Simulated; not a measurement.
**The cluster Li₄O₂: a spread of methods and bases**

Aim: run the cluster Li₄O₂ under a spread of inputs, and see what each costs and gives.

The runs use an electronic-structure code, Gaussian basis; the settings change from run to run.

## (1) The molecule

An earlier r2SCAN-D4 in a triple-zeta def2 set relaxation fixed the geometry.

6 atoms, charge 0, spin multiplicity 1.

Atoms are counted from 1 here; the program's logs count them from 0.

Bond lengths: Li1–O5 1.623 Å, Li2–O5 1.783 Å, Li2–O6 1.783 Å, Li3–O5 1.783 Å, Li3–O6 1.783 Å, Li4–O6 1.623 Å. Angles: O5–Li2–O6 109.7°, O5–Li3–O6 109.6°, Li1–O5–Li2 144.6°, Li1–O5–Li3 145.1°, Li2–O5–Li3 70.4°, Li2–O6–Li3 70.4°, Li2–O6–Li4 144.6°, Li3–O6–Li4 145.0°.

## (2) SVWN5/6-31++G**

This run has charge -1, multiplicity 2, the search for lower states set to off.

in.yaml reads:

```yaml
crystal:
  periodic: [false, false, false]
  atoms:
    - {symbol: Li, position_ang: [2.657079, -0.014472, -1.558093]}
    - {symbol: Li, position_ang: [0.352450, -0.748644, 0.604704]}
    - {symbol: Li, position_ang: [-0.351914, 0.756591, -0.603867]}
    - {symbol: Li, position_ang: [-2.657628, 0.000787, 1.557235]}
    - {symbol: O, position_ang: [1.256908, -0.001091, -0.737433]}
    - {symbol: O, position_ang: [-1.256894, 0.006829, 0.737454]}
basis:
  gaussian: {orbitals: "6-31++G**"}
total_charge: -1
magnetization: {spin_polarized: true, initial_magnetization: 1}
hamiltonian: {xc: {name: SVWN5}}
scf: {lower_state_search: off}
output: {forces: true}
```

Command:

```
> dft run in.yaml --threads 4 --pin off --events-out ev --progress --plain --max-ram 3916MiB
```

The log of the run:

```text
Functional definition: SVWN5
  name "SVWN5"
  cite "Dirac, Proc. Camb. Phil. Soc. 26, 376 (1930) doi:10.1017/S0305004100016108"
  cite "Slater, Phys. Rev. 81, 385 (1951) doi:10.1103/PhysRev.81.385"
  cite "Vosko, Wilk & Nusair, Can. J. Phys. 58, 1200 (1980) doi:10.1139/p80-159"
  exchange = slater_x
  correlation = vwn5_c
these checks for a lower state are left out or cut short: stability, starts, cluster_reference, orbital_swaps, neighbouring_geometries, increment
864 factors; their error is unknown
mean field evaluation 1: about -4864.2243 eV, gradient 4.5e1 eV
mean field evaluation 2: about -4260.4385 eV, gradient 1.4e2 eV
mean field evaluation 4: about -4866.9827 eV, gradient 3.5e1 eV
mean field evaluation 8: about -4873.8509 eV, gradient 2.4e0 eV
mean field evaluation 16: about -4873.9791 eV, gradient 9.8e-6 eV
mean field -4873.97909247 eV, -179.1154279466 hartree, gradient 1.1e-6 eV, S^2 0.750865; 0 other end points of the search recorded, 0 dependent functions left out
the calculation of the forces begins
reference -4873.97912955 eV, -179.1154293093 hartree; 15, 14 occupied and 99, 100 virtual orbitals, 864 factors
Total energy: -4873.97912955 eV, -179.1154293093 hartree
Atom 0 at     2.657079    -0.014472    -1.558093 Å, force     0.190209    -0.001082    -0.112149 eV/Å
Atom 1 at     0.352450    -0.748644     0.604704 Å, force    -0.062812     0.131394    -0.107288 eV/Å
Atom 2 at    -0.351914     0.756591    -0.603867 Å, force     0.062998    -0.137089     0.108156 eV/Å
Atom 3 at    -2.657628     0.000787     1.557235 Å, force    -0.190777    -0.000040     0.111204 eV/Å
Atom 4 at     1.256908    -0.001091    -0.737433 Å, force    -0.377584     0.004598     0.221656 eV/Å
Atom 5 at    -1.256894     0.006829     0.737454 Å, force     0.377964     0.002218    -0.221579 eV/Å
Dipole moment:    -0.000580     0.010953    -0.000993 e Å
Checks for a lower state left out: stability, starts, cluster_reference, orbital_swaps, neighbouring_geometries, increment
```

Wall time 1.2 s (4 threads of Arm Neoverse V1, shared host).

Largest force 0.438 eV/Å, ⟨S²⟩ 0.751.

## (3) r2SCANh/cc-pVDZ

Set apart from the defaults: atoms shaken by 0.15 Å, a grid of angular degree 11, D3(BJ) with three-body dispersion, the search for lower states set to off.

in.yaml reads:

```yaml
crystal:
  periodic: [false, false, false]
  atoms:
    - {symbol: Li, position_ang: [2.854748, -0.112769, -1.711834]}
    - {symbol: Li, position_ang: [0.248512, -0.600887, 0.261476]}
    - {symbol: Li, position_ang: [-0.398958, 0.713699, -0.493072]}
    - {symbol: Li, position_ang: [-2.764742, -0.054697, 1.478860]}
    - {symbol: O, position_ang: [1.591136, -0.047831, -0.656014]}
    - {symbol: O, position_ang: [-1.425820, -0.109524, 0.936952]}
basis:
  gaussian: {orbitals: cc-pVDZ, final_grid: {core_spheres: 5, valence_spheres: 4, degree: 11}}
hamiltonian: {xc: {name: r2SCANh}, dispersion: d3bjatm}
scf: {lower_state_search: off}
```

The command is unchanged.

The log of the run:

```text
Functional definition: r2SCANh
  name "r2SCANh"
  cite "Bursch, Neugebauer, Ehlert & Grimme, J. Chem. Phys. 156, 134105 (2022) doi:10.1063/5.0086040"
  cite "Furness, Kaplan, Ning, Perdew & Sun, J. Phys. Chem. Lett. 11, 8208 (2020) doi:10.1021/acs.jpclett.0c02405"
  cite "Furness, Kaplan, Ning, Perdew & Sun, J. Phys. Chem. Lett. 11, 9248 (2020) doi:10.1021/acs.jpclett.0c03077"
  parent r2scan
  parameter a = 0.1
  parameter k0 = 0.174
  parameter k1 = 0.065
  parameter a1 = 4.9479
  exchange = (1 - a)*r2scan_x(k0 = k0, k1 = k1, a1 = a1) + a*exact_x
  correlation = r2scan_c
these checks for a lower state are left out or cut short: stability, starts, cluster_reference, orbital_swaps, neighbouring_geometries, increment
770 factors; their error is unknown
mean field evaluation 1: about -4889.0314 eV, gradient 1.1e2 eV
mean field evaluation 2: about -4422.6715 eV, gradient 2.2e2 eV
mean field evaluation 4: about -4912.4232 eV, gradient 1.4e1 eV
mean field evaluation 8: about -4912.8306 eV, gradient 2.2e-1 eV
mean field evaluation 16: about -4912.8247 eV, gradient 3.4e-4 eV
mean field -4912.82473464 eV, -180.5429789659 hartree, gradient 2.4e-6 eV, S^2 0.000000; 0 other end points of the search recorded, 0 dependent functions left out
reference -4912.82477122 eV, -180.5429803100 hartree; 14, 14 occupied and 70, 70 virtual orbitals, 770 factors
Total energy: -4912.86113156 eV, -180.5443165278 hartree
Checks for a lower state left out: stability, starts, cluster_reference, orbital_swaps, neighbouring_geometries, increment
```

Wall time 0.75 s (4 threads of Arm Neoverse V1, shared host).

## (4) PBE0/def2-TZVP

Set apart from the defaults: charge +1, multiplicity 2, density fitting with def2-universal-jkfit, a point charge of -1.00 e beside it.

in.yaml reads:

```yaml
crystal:
  periodic: [false, false, false]
  atoms:
    - {symbol: Li, position_ang: [2.657079, -0.014472, -1.558093]}
    - {symbol: Li, position_ang: [0.352450, -0.748644, 0.604704]}
    - {symbol: Li, position_ang: [-0.351914, 0.756591, -0.603867]}
    - {symbol: Li, position_ang: [-2.657628, 0.000787, 1.557235]}
    - {symbol: O, position_ang: [1.256908, -0.001091, -0.737433]}
    - {symbol: O, position_ang: [-1.256894, 0.006829, 0.737454]}
basis:
  gaussian: {orbitals: def2-TZVP, fitting: {mean_field: def2-universal-jkfit}, point_charges: [{charge: -1.00, position_ang: [5.546, 0.078, 0.171]}]}
total_charge: 1
magnetization: {spin_polarized: true, initial_magnetization: 1}
hamiltonian: {xc: {name: PBE0}}
scf: {omitted_lower_state_checks: [starts]}
```

Same command.

The log of the run:

```text
Functional definition: PBE0
  name "PBE0"
  cite "Adamo & Barone, J. Chem. Phys. 110, 6158 (1999) doi:10.1063/1.478522"
  cite "Perdew, Burke & Ernzerhof, Phys. Rev. Lett. 77, 3865 (1996) doi:10.1103/PhysRevLett.77.3865"
  parent pbe
  parameter a = 0.25
  parameter kappa = 0.804
  parameter beta = 0.06672455060314922
  exchange = (1 - a)*pbe_x(kappa = kappa, mu = beta*pi^2/3) + a*exact_x
  correlation = pbe_c(beta = beta)
these checks for a lower state are left out or cut short: starts
358 factors; integrals over basis functions are off by at most 2.9e0 eV
mean field evaluation 1: about -4879.8427 eV, gradient 9.2e1 eV
mean field evaluation 2: about -4662.8606 eV, gradient 1.3e2 eV
mean field evaluation 4: about -4899.1620 eV, gradient 4.9e1 eV
mean field evaluation 8: about -4909.4905 eV, gradient 1.9e0 eV
mean field evaluation 16: about -4909.5157 eV, gradient 3.1e-3 eV
mean field -4909.51569278 eV, -180.4213739204 hartree, gradient 1.9e-5 eV, S^2 0.769474; 0 other end points of the search recorded, 0 dependent functions left out
reference -4909.51574201 eV, -180.4213757296 hartree; 14, 13 occupied and 104, 105 virtual orbitals, 358 factors
Total energy: -4909.51574201 eV, -180.4213757296 hartree
Checks for a lower state left out: starts
```

It took 1.6 s on 4 threads of Arm Neoverse V1, shared host.

⟨S²⟩ 0.769.

## (5) The runs in one table

```csv
level,charge,multiplicity,geometry,functions,energy (eV),time
SVWN5/6-31++G**,-1,2,relaxed,114,-4873.979,1.2 s
r2SCANh/cc-pVDZ,0,1,shaken,84,-4912.861,0.75 s
PBE0/def2-TZVP,1,2,"relaxed, point charge",118,-4909.516,1.6 s
```

## (6) Summary of results

| quantity | value |
| --- | --- |
| runs | 3 |
| quickest | r2SCANh/cc-pVDZ, 0.75 s |
| slowest | PBE0/def2-TZVP, 1.6 s |

In words: The runs differ in state or geometry as well as level, so their energies can't be set against each other. PBE0/def2-TZVP took 2 times as long as r2SCANh/cc-pVDZ. The jobs differ in tasks and options as well as level.
